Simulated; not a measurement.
# WO+ (octet): one geometry, many settings

Aim: run WO+ (octet) at one geometry under a spread of methods and options, and see what each costs and gives.

Program: an electronic-structure code, Gaussian basis. Level of theory: the settings change from run to run. These are calculated values, not measurements.

17 further runs of the same task are left out: 2 for a known fault of the program, 5 that didn't finish, 10 set aside as unsound or not needed. Runs told in other sessions of the task aren't counted.

## Step 1: The geometry

The geometry is a PBE0/def2-TZVP stationary point (not a proven minimum) of the parent state, kept for this charge and spin. No spin-orbit coupling is included. Elements past krypton take def2 core potentials.

2 atoms, charge 1, spin multiplicity 8.

Atoms are counted from 1 here; the program's logs count them from 0.

Bond lengths: W1–O2 1.995 Å.

## Step 2: CCSD(T)/def2-SVP

Contents of in.yaml:

```yaml
crystal:
  periodic: [false, false, false]
  atoms:
    - {symbol: W, position_ang: [0.000000, 0.000000, 0.000000]}
    - {symbol: O, position_ang: [0.000000, 0.000000, 1.994600]}
basis:
  gaussian: {orbitals: def2-SVP, fitting: {mean_field: def2-universal-jkfit}}
total_charge: 1
magnetization: {spin_polarized: false, initial_magnetization: 7}
hamiltonian: {xc: {name: PBE0}}
correlation: {method: ccsd_t, electrons: outside_noble_gas}
scf: {lower_state_search: light}
output: {forces: true}
```

The run is started by

```sh
$ dft run in.yaml --threads 1 --pin off --events-out ev --progress --plain --max-ram 2393MiB
```

Standard output, cut to the lines that bear on the results:

```text
Functional definition: PBE0
  name "PBE0"
  cite "Adamo & Barone, J. Chem. Phys. 110, 6158 (1999) doi:10.1063/1.478522"
  cite "Perdew, Burke & Ernzerhof, Phys. Rev. Lett. 77, 3865 (1996) doi:10.1103/PhysRevLett.77.3865"
  parent pbe
[...]
304 factors; integrals over basis functions are off by at most 9.7e-2 eV
[...]
mean field -3852.13183983 eV, -141.5632340452 hartree, gradient 3.8e-6 eV, S^2 15.750000; 2 other end points of the search recorded, 0 dependent functions left out
[...]
5 core orbitals not correlated: weight in the atoms' cores, before any rotation towards them, 0.987 or more for the frozen orbitals, at most 0.011 for the correlated occupied ones
reference -3830.89590785 eV, -140.7828279391 hartree; 9, 2 occupied and 32, 39 virtual orbitals, 304 factors
second order -4.16812587 eV of doubles, -0.22343259 eV of singles
cycle   1  -4.77348567 eV  change   -3.8e-1 eV  update   4.2e-2
[...]
cycle  16  -4.91108997 eV  change    1.7e-7 eV  update   2.8e-7
perturbative correction -0.06811958 eV, -0.0025033486 hartree
[...]
Total energy: -3835.87511741 eV, -140.9658105152 hartree
Atom 0 at     0.000000     0.000000     0.000000 Å, force     0.000000    -0.000000    -5.837392 eV/Å
Atom 1 at     0.000000     0.000000     1.994600 Å, force     0.000000     0.000000     5.837392 eV/Å
Dipole moment:    -0.000000    -0.000000     0.156112 e Å
```

It took 6 s on 1 thread of Arm Neoverse V1, shared host.

From the report: correlation -4.9792 eV; T1 0.014; largest double amplitude 0.04. The orbitals are Kohn-Sham ones, so correlation energy and T1 don't compare with those on Hartree-Fock orbitals.

## Step 3: CCSD on ROHF/def2-SVP

Contents of in.yaml:

```yaml
crystal:
  periodic: [false, false, false]
  atoms:
    - {symbol: W, position_ang: [0.000000, 0.000000, 0.000000]}
    - {symbol: O, position_ang: [0.000000, 0.000000, 1.994600]}
basis:
  gaussian: {orbitals: def2-SVP}
total_charge: 1
magnetization: {spin_polarized: false, initial_magnetization: 7}
correlation: {method: ccsd, electrons: outside_noble_gas}
output: {forces: true}
```

Same command.

Standard output, cut to the lines that bear on the results:

```text
Functional definition: HF
  name "HF"
  cite "Fock, Z. Phys. 61, 126 (1930) doi:10.1007/BF01340294"
  parent pbe
[...]
443 factors; integrals over basis functions are off by at most 1.0e-3 eV
[...]
mean field -3831.10768776 eV, -140.7906107073 hartree, gradient 2.6e-6 eV, S^2 15.750000; 15 other end points of the search recorded, 0 dependent functions left out
[...]
determinant -3831.10768776 eV, -140.7906107073 hartree, with singles and doubles -3835.84898080 eV, -140.9648500127 hartree
determinant -3830.27794778 eV, -140.7601183254 hartree, with singles and doubles -3834.95432347 eV, -140.9319719621 hartree
determinant -3829.22016078 eV, -140.7212453700 hartree, with singles and doubles -3833.81870189 eV, -140.8902386388 hartree
determinant -3828.91512167 eV, -140.7100353895 hartree, with singles and doubles -3833.49077021 eV, -140.8781873719 hartree
[...]
determinant -3828.32075265 eV, -140.6881927310 hartree, with singles and doubles -3832.87224546 eV, -140.8554570067 hartree
determinant -3828.31657473 eV, -140.6880391950 hartree, with singles and doubles -3832.86721675 eV, -140.8552722048 hartree
5 core orbitals not correlated: weight in the atoms' cores, before any rotation towards them, 0.989 or more for the frozen orbitals, at most 0.009 for the correlated occupied ones
reference -3831.10768776 eV, -140.7906107073 hartree; 9, 2 occupied and 32, 39 virtual orbitals, 443 factors
second order -4.01433314 eV of doubles, -0.10301807 eV of singles
cycle   1  -4.74216656 eV  change   -8.7e-4 eV  update   1.6e-3
[...]
cycle  12  -4.74379811 eV  change    1.9e-7 eV  update   1.8e-7
[...]
Total energy: -3835.85148588 eV, -140.9649420725 hartree
Atom 0 at     0.000000     0.000000     0.000000 Å, force    -0.000000     0.000000    -5.849168 eV/Å
Atom 1 at     0.000000     0.000000     1.994600 Å, force    -0.000000     0.000000     5.849167 eV/Å
Dipole moment:    -0.000000     0.000000     0.149581 e Å
```

Wall time 7.5 s (1 thread of Arm Neoverse V1, shared host).

From the report: correlation -4.7438 eV; T1 0.014; largest double amplitude 0.04.

## Step 4: CCSD/def2-SVP

in.yaml, as its differences from that of step 3:

```diff
@@ -9,2 +9,3 @@
 magnetization: {spin_polarized: false, initial_magnetization: 7}
+hamiltonian: {xc: {name: PBE}}
 correlation: {method: ccsd, electrons: outside_noble_gas}
```

The command is unchanged.

Standard output, cut to the lines that bear on the results:

```text
Functional definition: PBE
  name "PBE"
  cite "Perdew, Burke & Ernzerhof, Phys. Rev. Lett. 77, 3865 (1996) doi:10.1103/PhysRevLett.77.3865"
  parent pbe
[...]
443 factors; integrals over basis functions are off by at most 1.0e-3 eV
[...]
mean field -3852.85676979 eV, -141.5898747295 hartree, gradient 4.8e-6 eV, S^2 15.750000; 7 other end points of the search recorded, 0 dependent functions left out
[...]
5 core orbitals not correlated: weight in the atoms' cores, before any rotation towards them, 0.986 or more for the frozen orbitals, at most 0.012 for the correlated occupied ones
reference -3830.68120501 eV, -140.7749377550 hartree; 9, 2 occupied and 32, 39 virtual orbitals, 443 factors
second order -4.24477876 eV of doubles, -0.35047116 eV of singles
cycle   1  -4.93010097 eV  change   -3.4e-1 eV  update   4.5e-2
[...]
cycle  17  -5.08006654 eV  change   -6.2e-8 eV  update   2.6e-7
[...]
Total energy: -3835.76127155 eV, -140.9616267571 hartree
Atom 0 at     0.000000     0.000000     0.000000 Å, force    -0.000000     0.000000    -5.845547 eV/Å
Atom 1 at     0.000000     0.000000     1.994600 Å, force     0.000000     0.000000     5.845547 eV/Å
Dipole moment:     0.000000     0.000000     0.150685 e Å
```

Run time: 11 s. Hardware: 1 thread of Arm Neoverse V1, shared host.

From the report: correlation -5.0801 eV; T1 0.021; largest double amplitude 0.04. The orbitals are Kohn-Sham ones, so correlation energy and T1 don't compare with those on Hartree-Fock orbitals.

## Step 5: The runs in one table

| level | correlated | functions | energy (eV) | time |
| --- | --- | --- | --- | --- |
| CCSD(T)/def2-SVP (on PBE0 orbitals) | outside noble gas | 46 | -3835.8751 | 6 s |
| CCSD on ROHF/def2-SVP | outside noble gas | 46 | -3835.8515 | 7.5 s |
| CCSD/def2-SVP (on PBE orbitals) | outside noble gas | 46 | -3835.7613 | 11 s |

## Step 6: Summary of results

| quantity | value |
| --- | --- |
| runs | 3 |
| quickest | CCSD(T)/def2-SVP (on PBE0 orbitals), 6 s |
| slowest | CCSD/def2-SVP (on PBE orbitals), 11 s |

**Reading.** Total energies in different bases, with other cores or another treatment of relativity can't be set against each other. The times lie within a factor of two.
